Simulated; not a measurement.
# C₃H₄AlI: single points with varied inputs

Aim: run C₃H₄AlI under a spread of inputs, and see what each costs and gives.

The runs use an electronic-structure code, Gaussian basis; the settings change from run to run.

1 further run of the same task is left out (for a known fault of the program). Runs told in other sessions of the task aren't counted.

## Step 1: The molecule

An earlier PBE0-D4 in a triple-zeta def2 set relaxation fixed the geometry. I takes a core potential in def2 sets; no spin-orbit term is included.

SMILES `IC1=[CH][AlH][CH2]1`, 9 atoms, charge 0, spin multiplicity 1.

Atoms are counted from 1 here; the program's logs count them from 0.

Bond lengths: I1–C2 2.128 Å, C2–C3 1.343 Å, C2–C5 1.506 Å, C3–Al4 1.916 Å, C3–H6 1.081 Å, Al4–C5 1.972 Å, Al4–H7 1.583 Å, C5–H8 1.092 Å, C5–H9 1.092 Å. Angles: I1–C2–C3 123.4°, I1–C2–C5 119.0°, C3–C2–C5 117.6°, C2–C3–Al4 85.4°, C2–C3–H6 124.4°, Al4–C3–H6 150.2°, C3–Al4–C5 77.7°, C3–Al4–H7 140.8°, C5–Al4–H7 141.5°, C2–C5–Al4 79.3°, C2–C5–H8 112.8°, C2–C5–H9 112.8°, Al4–C5–H8 120.4°, Al4–C5–H9 120.4°, H8–C5–H9 108.0°.

Coordinates:

```xyz
9

I     0.6970   -2.5082    1.2695
C     0.3475   -0.6534    0.2857
C     1.3048    0.0341   -0.3583
Al   -0.0780    1.3047   -0.7363
C    -1.0400   -0.0675    0.3036
H     2.3348   -0.2838   -0.4392
H    -0.3057    2.6866   -1.4745
H    -1.7777   -0.7108   -0.1804
H    -1.3941    0.1521    1.3129
```

## Step 2: RPBE/ANO-RCC-VTZP

Set apart from the defaults: coordinates scaled by 0.96, D4 dispersion, relativity set to none.

File in.yaml:

```yaml
crystal:
  periodic: [false, false, false]
  atoms:
    - {symbol: I, position_ang: [0.669139, -2.407856, 1.218764]}
    - {symbol: C, position_ang: [0.333625, -0.627236, 0.274292]}
    - {symbol: C, position_ang: [1.252634, 0.032775, -0.344008]}
    - {symbol: Al, position_ang: [-0.074862, 1.252503, -0.706856]}
    - {symbol: C, position_ang: [-0.998417, -0.064832, 0.291483]}
    - {symbol: H, position_ang: [2.241370, -0.272486, -0.421667]}
    - {symbol: H, position_ang: [-0.293490, 2.579093, -1.415510]}
    - {symbol: H, position_ang: [-1.706572, -0.682381, -0.173225]}
    - {symbol: H, position_ang: [-1.338373, 0.145974, 1.260408]}
basis:
  gaussian: {orbitals: ANO-RCC-VTZP}
hamiltonian: {xc: {name: RPBE}, dispersion: d4, pseudopotentials: {relativity: none}}
output: {forces: true}
```

Run with:

```console
> dft run in.yaml --threads 4 --pin off --events-out ev --progress --plain --max-ram 10444MiB
```

Standard output:

```text
Functional definition: RPBE
  name "RPBE"
  cite "Hammer, Hansen & Nørskov, Phys. Rev. B 59, 7413 (1999) doi:10.1103/PhysRevB.59.7413"
  cite "Perdew, Burke & Ernzerhof, Phys. Rev. Lett. 77, 3865 (1996) doi:10.1103/PhysRevLett.77.3865"
  parameter kappa = 0.804
  parameter beta = 0.06672455060314922
  exchange = rpbe_x(kappa = kappa, mu = beta*pi^2/3)
  correlation = pbe_c(beta = beta)
1818 factors; their error is unknown
mean field evaluation 1: about -191497.8290 eV, gradient 1.0e2 eV
mean field evaluation 2: about -191286.2313 eV, gradient 2.5e2 eV
mean field evaluation 4: about -191519.5546 eV, gradient 4.3e1 eV
mean field evaluation 8: about -191523.6768 eV, gradient 4.1e-1 eV
mean field evaluation 16: about -191523.6400 eV, gradient 1.3e-3 eV
mean field -191523.64001007 eV, -7038.3639509842 hartree, gradient 4.5e-5 eV, S^2 0.000000; 0 other end points of the search recorded, 0 dependent functions left out
the calculation of the forces begins
reference -191523.64008982 eV, -7038.3639539150 hartree; 44, 44 occupied and 204, 204 virtual orbitals, 1818 factors
WARN: the results are in doubt because the basis set is contracted for relativity, which is off
Total energy: -191524.51738939 eV, -7038.3961940797 hartree
Atom 0 at     0.669139    -2.407856     1.218764 Å, force    -3.325910    17.335937    -9.179188 eV/Å
Atom 1 at     0.333625    -0.627236     0.274292 Å, force     2.811554   -18.466475     9.965964 eV/Å
Atom 2 at     1.252634     0.032775    -0.344008 Å, force     2.260073     1.347108    -1.362365 eV/Å
Atom 3 at    -0.074862     1.252503    -0.706856 Å, force    -0.357579     1.234228    -0.621480 eV/Å
Atom 4 at    -0.998417    -0.064832     0.291483 Å, force    -1.264261     0.637491    -0.042377 eV/Å
Atom 5 at     2.241370    -0.272486    -0.421667 Å, force     1.526462    -1.405943     0.421016 eV/Å
Atom 6 at    -0.293490     2.579093    -1.415510 Å, force    -0.167703     0.990874    -0.528373 eV/Å
Atom 7 at    -1.706572    -0.682381    -0.173225 Å, force    -1.038195    -1.501667    -0.479676 eV/Å
Atom 8 at    -1.338373     0.145974     1.260408 Å, force    -0.444439    -0.171552     1.826480 eV/Å
Dipole moment:    -0.130170     0.423954    -0.211983 e Å
In doubt: the basis set is contracted for relativity, which is off
```

Run time: 4.4 s. Hardware: 4 threads of INTEL XEON PLATINUM 8581C at 2.10GHz, shared host; peak memory 0.57 GiB.

Largest force 21.172 eV/Å, dipole 2.36 D. The log holds a warning on this run.

## Step 3: wB97X/x2c-TZVPPall

File in.yaml:

```yaml
crystal:
  periodic: [false, false, false]
  atoms:
    - {symbol: I, position_ang: [0.697020, -2.508184, 1.269545]}
    - {symbol: C, position_ang: [0.347526, -0.653371, 0.285721]}
    - {symbol: C, position_ang: [1.304827, 0.034141, -0.358342]}
    - {symbol: Al, position_ang: [-0.077981, 1.304690, -0.736309]}
    - {symbol: C, position_ang: [-1.040017, -0.067534, 0.303628]}
    - {symbol: H, position_ang: [2.334761, -0.283839, -0.439236]}
    - {symbol: H, position_ang: [-0.305718, 2.686555, -1.474489]}
    - {symbol: H, position_ang: [-1.777679, -0.710814, -0.180443]}
    - {symbol: H, position_ang: [-1.394138, 0.152056, 1.312925]}
basis:
  gaussian: {orbitals: x2c-TZVPPall}
hamiltonian: {xc: {name: wB97X}}
output: {forces: true}
```

Launched as before.

Standard output:

```text
Functional definition: wB97X
  name "wB97X"
  cite "Chai & Head-Gordon, J. Chem. Phys. 128, 084106 (2008) doi:10.1063/1.2834918"
  cite "Becke, J. Chem. Phys. 107, 8554 (1997) doi:10.1063/1.475007"
  parameter omega = 0.3/bohr
  parameter cx = 0.157706
  parameter cx1 = 0.726479
  parameter cx2 = 1.04760
  parameter cx3 = -5.70635
  parameter cx4 = 13.2794
  parameter css1 = -4.33879
  parameter css2 = 18.2308
  parameter css3 = -31.7430
  parameter css4 = 17.2901
  parameter cos1 = 2.37031
  parameter cos2 = -11.3995
  parameter cos3 = 6.58405
  parameter cos4 = -3.78132
  # The coefficients of nought are those of the uniform gas.
  exchange = spin_sum(e_x_unif_sr(omega)*poly(b97_u_x, 1 - cx, cx1, cx2, cx3, cx4)) + cx*exact_x_sr(omega)
      + exact_x_lr(omega)
  correlation = spin_sum(e_c_pw_same_spin*poly(b97_u_same, 1, css1, css2, css3, css4))
      + integral(e_c_pw_opposite_spin*poly(b97_u_opposite, 1, cos1, cos2, cos3, cos4))
1599 factors; their error is unknown
337 factors; integrals over basis functions are off by at most 8.6e-6 eV
mean field evaluation 1: about -203417.0141 eV, gradient 4.9e1 eV
mean field evaluation 2: about -203418.7162 eV, gradient 4.1e1 eV
mean field evaluation 4: about -203422.7626 eV, gradient 2.9e0 eV
mean field evaluation 8: about -203422.7826 eV, gradient 9.2e-2 eV
mean field evaluation 16: about -203422.9405 eV, gradient 3.3e-4 eV
mean field -203422.94050558 eV, -7475.6551785585 hartree, gradient 5.3e-5 eV, S^2 0.000000; 0 other end points of the search recorded, 0 dependent functions left out
the calculation of the forces begins
reference -203422.94046957 eV, -7475.6551772353 hartree; 44, 44 occupied and 207, 207 virtual orbitals, 1599 factors
Total energy: -203422.94046957 eV, -7475.6551772353 hartree
Relativity: scalar
Atom 0 at     0.697020    -2.508184     1.269545 Å, force    -0.019822     0.103553    -0.055132 eV/Å
Atom 1 at     0.347526    -0.653371     0.285721 Å, force     0.359068    -0.262462     0.059805 eV/Å
Atom 2 at     1.304827     0.034141    -0.358342 Å, force    -0.212337     0.067275     0.016057 eV/Å
Atom 3 at    -0.077981     1.304690    -0.736309 Å, force    -0.023707     0.002117     0.005110 eV/Å
Atom 4 at    -1.040017    -0.067534     0.303628 Å, force    -0.173979     0.212990    -0.077975 eV/Å
Atom 5 at     2.334761    -0.283839    -0.439236 Å, force    -0.049621    -0.022896     0.025783 eV/Å
Atom 6 at    -0.305718     2.686555    -1.474489 Å, force     0.014610    -0.109873     0.059273 eV/Å
Atom 7 at    -1.777679    -0.710814    -0.180443 Å, force     0.064727     0.031254     0.029588 eV/Å
Atom 8 at    -1.394138     0.152056     1.312925 Å, force     0.041061    -0.021957    -0.062510 eV/Å
Dipole moment:    -0.114562     0.365039    -0.181839 e Å
```

It took 9.5 s on 4 threads of INTEL XEON PLATINUM 8581C at 2.10GHz, shared host; peak memory 1.1 GiB.

Largest force 0.449 eV/Å, dipole 2.03 D.

## Step 4: PBE0-DH/def2-mTZVPP

in.yaml: that of step 3 with these lines changed.

```diff
@@ -13,4 +13,4 @@
 basis:
-  gaussian: {orbitals: x2c-TZVPPall}
-hamiltonian: {xc: {name: wB97X}}
+  gaussian: {orbitals: def2-mTZVPP}
+hamiltonian: {xc: {name: PBE0-DH}}
 output: {forces: true}
```

Launched as before.

Standard output:

```text
Functional definition: PBE0-DH
  name "PBE0-DH"
  cite "Brémond & Adamo, J. Chem. Phys. 135, 024106 (2011) doi:10.1063/1.3604569"
  cite "Perdew, Burke & Ernzerhof, Phys. Rev. Lett. 77, 3865 (1996) doi:10.1103/PhysRevLett.77.3865"
  parameter a = 1/2
  parameter c = 1/8
  exchange = (1 - a)*pbe_x + a*exact_x
  correlation = (1 - c)*pbe_c + c*(mp2_os + mp2_ss)
1249 factors; integrals over basis functions are off by at most 1.0e-3 eV
mean field evaluation 1: about -17852.1003 eV, gradient 5.1e1 eV
mean field evaluation 2: about -17852.2179 eV, gradient 5.1e1 eV
mean field evaluation 4: about -17858.5238 eV, gradient 7.4e0 eV
mean field evaluation 8: about -17858.6684 eV, gradient 9.1e-1 eV
mean field evaluation 16: about -17858.6705 eV, gradient 3.0e-4 eV
mean field -17858.67050396 eV, -656.2940359789 hartree, gradient 3.7e-6 eV, S^2 0.000000; 0 other end points of the search recorded, 0 dependent functions left out
12 core orbitals not correlated: weight in the atoms' cores, before any rotation towards them, 1.000 or more for the frozen orbitals, at most 0.000 for the correlated occupied ones
reference -17858.67052639 eV, -656.2940368033 hartree; 18, 18 occupied and 105, 105 virtual orbitals, 1249 factors
second order -21.57765172 eV of doubles, -0.00000000 eV of singles
the calculation of the forces begins
Total energy: -17861.36773286 eV, -656.3931573127 hartree
Atom 0 at     0.697020    -2.508184     1.269545 Å, force     0.004431    -0.034995     0.018872 eV/Å
Atom 1 at     0.347526    -0.653371     0.285721 Å, force     0.098860     0.059028    -0.059279 eV/Å
Atom 2 at     1.304827     0.034141    -0.358342 Å, force    -0.038376    -0.134288     0.087614 eV/Å
Atom 3 at    -0.077981     1.304690    -0.736309 Å, force    -0.040090     0.162824    -0.083484 eV/Å
Atom 4 at    -1.040017    -0.067534     0.303628 Å, force    -0.071819    -0.038548     0.041149 eV/Å
Atom 5 at     2.334761    -0.283839    -0.439236 Å, force    -0.112335     0.037127     0.007288 eV/Å
Atom 6 at    -0.305718     2.686555    -1.474489 Å, force     0.017561    -0.078981     0.040749 eV/Å
Atom 7 at    -1.777679    -0.710814    -0.180443 Å, force     0.087518     0.051332     0.038302 eV/Å
Atom 8 at    -1.394138     0.152056     1.312925 Å, force     0.054250    -0.023499    -0.091210 eV/Å
Dipole moment:    -0.138469     0.424701    -0.210163 e Å
```

Run time: 4.1 s. Hardware: 4 threads of INTEL XEON PLATINUM 8581C at 2.10GHz, shared host.

Largest force 0.187 eV/Å, dipole 2.37 D.

(Part 1 of 2 ends here.)

Hardware used for the timed runs behind this: 4 threads of Intel Xeon Platinum 8581C. The machines were shared with other jobs. The program was a development build.
